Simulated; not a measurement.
# B6Ir: one candidate of a structure search

Aim: relax a trial structure of B6Ir and see where it ends.

Computed with an electronic-structure code (DFT PBE, scalar-relativistic, plane waves, PAW, unless a step's input says otherwise).

## (1) The system as given

It takes space group Im-3m (No. 229, cubic). The conventional cell has a = 5.445 Å, b = 5.445 Å, c = 5.445 Å, α = 90.00°, β = 90.00°, γ = 90.00°. B (site symmetry 4mm) is surrounded by 1 Ir at 1.59 Å. Ir (site symmetry m-3m) has 6 B at 1.59 Å in its first shell of neighbours.

Structure file:

```cif
data_structure
_symmetry_space_group_name_H-M 'Im-3m'
_symmetry_Int_Tables_number 229
_cell_length_a 5.4447
_cell_length_b 5.4447
_cell_length_c 5.4447
_cell_angle_alpha 90.000
_cell_angle_beta 90.000
_cell_angle_gamma 90.000
_cell_volume 161.41
loop_
_atom_site_label
_atom_site_type_symbol
_atom_site_symmetry_multiplicity
_atom_site_Wyckoff_symbol
_atom_site_fract_x
_atom_site_fract_y
_atom_site_fract_z
_atom_site_occupancy
B1 B 12 e 0.29155 0.00000 0.00000 1
Ir1 Ir 2 a 0.00000 0.00000 0.00000 1
```

Recipe of the guess: species swapped into a database cell of RuF6 (Im-3m, No. 229), with Ir on the Ru sites and B on the F sites. The dimensions are guesses.

## (2) Probe: one point on a coarse mesh

Contents of input.yaml:

```yaml
crystal:
  lattice:
    - [-2.72237148, 2.72237148, 2.72237148]
    - [2.72237148, -2.72237148, 2.72237148]
    - [2.72237148, 2.72237148, -2.72237148]
  atoms:
    - { symbol: B, position: [0.0, 0.29154766, 0.29154766] }
    - { symbol: B, position: [0.0, 0.70845234, 0.70845234] }
    - { symbol: B, position: [0.29154766, 0.0, 0.29154766] }
    - { symbol: B, position: [0.70845234, 0.0, 0.70845234] }
    - { symbol: B, position: [0.29154766, 0.29154766, 0.0] }
    - { symbol: B, position: [0.70845234, 0.70845234, 0.0] }
    - { symbol: Ir, position: [0.0, 0.0, 0.0] }
basis:
  ecutwfc: 420
kpoints:
  mp_grid: { grid: [4, 4, 4] }
hamiltonian:
  xc: pbe
scf:
  occupations: { method: gaussian, width: 0.1 }
  lower_state_search: "off"
output:
  forces: true
  stress: true
  eigenvalues: true
```

Started as:

```bash
$ dft run input.yaml --threads 1 --pin off --max-ram 2560MiB --backend cpu --events-out ev --progress --plain --runs-dir out
```

What it wrote, shortened:

```text
Warning: RAYON_NUM_THREADS=1 ignored (pool sized by the plan → 1); use --threads N
[...]
Pseudopotentials: kind: paw
Pseudopotential: B, paw, valence charge 3, recommended cutoff 420 eV (normal), B.paw
Pseudopotential: Ir, paw, valence charge 17, recommended cutoff 420 eV (normal), Ir.paw
Functional definition: PBE
[...]
Crystal: 7 atoms, lattice volume = 80.705 Å³
Basis set: ecut = 420 eV, 1553 PW (Γ), exchange–correlation on 64×64×64 points (8 copies of the dense FFT grid, shifted against one another)
Bands: 25, of which v1, the nominal top of the filled ones, is band 18 counted from 1 (17 counted from 0)
Symmetry: 48 space group operations
Space group: Im-3m (ITA 229), of the structure as read, at distance tolerance 4.3e-5 Å
[...]
E sigma→0 (E₀):  -12833.677937 eV
Entropy (-TS):   -0.029113 eV (-4.159 meV/atom)
Fermi energy:    10.089532 eV
[...]
--- Forces (eV/Å), atoms counted from 1 ---
  atom   1  B     26.16899880    -0.00000000    -0.00000000
  atom   2  B    -26.16899880    -0.00000000     0.00000000
  atom   3  B     -0.00000000    26.16899880     0.00000000
  atom   4  B     -0.00000000   -26.16899880     0.00000000
  atom   5  B     -0.00000000     0.00000000    26.16899880
  atom   6  B     -0.00000000    -0.00000000   -26.16899880
  atom   7  Ir    -0.00000000     0.00000000     0.00000000
[...]
--- Stress (GPa, compression-positive) ---
      117.510400      -0.000000      -0.000000
        0.000000     117.510400      -0.000000
        0.000000       0.000000     117.510400
  P = ⅓ Tr σ = 117.5104 GPa (1175.104 kbar)
--- Band table (eV; the first three rows and the last of 8) ---
[... band rows left out ...]
[...]
```

Run time: 3.1 s. Hardware: 1 thread of Intel Xeon at 2.50GHz (Skylake/Cascade Lake), shared host; peak memory 0.34 GiB.

Read-out: pressure 117.5 GPa, largest force 26.17 eV/Å, gap on this mesh none (metal). A cheap, loose relaxation comes first.

[end of part 1 of 3]
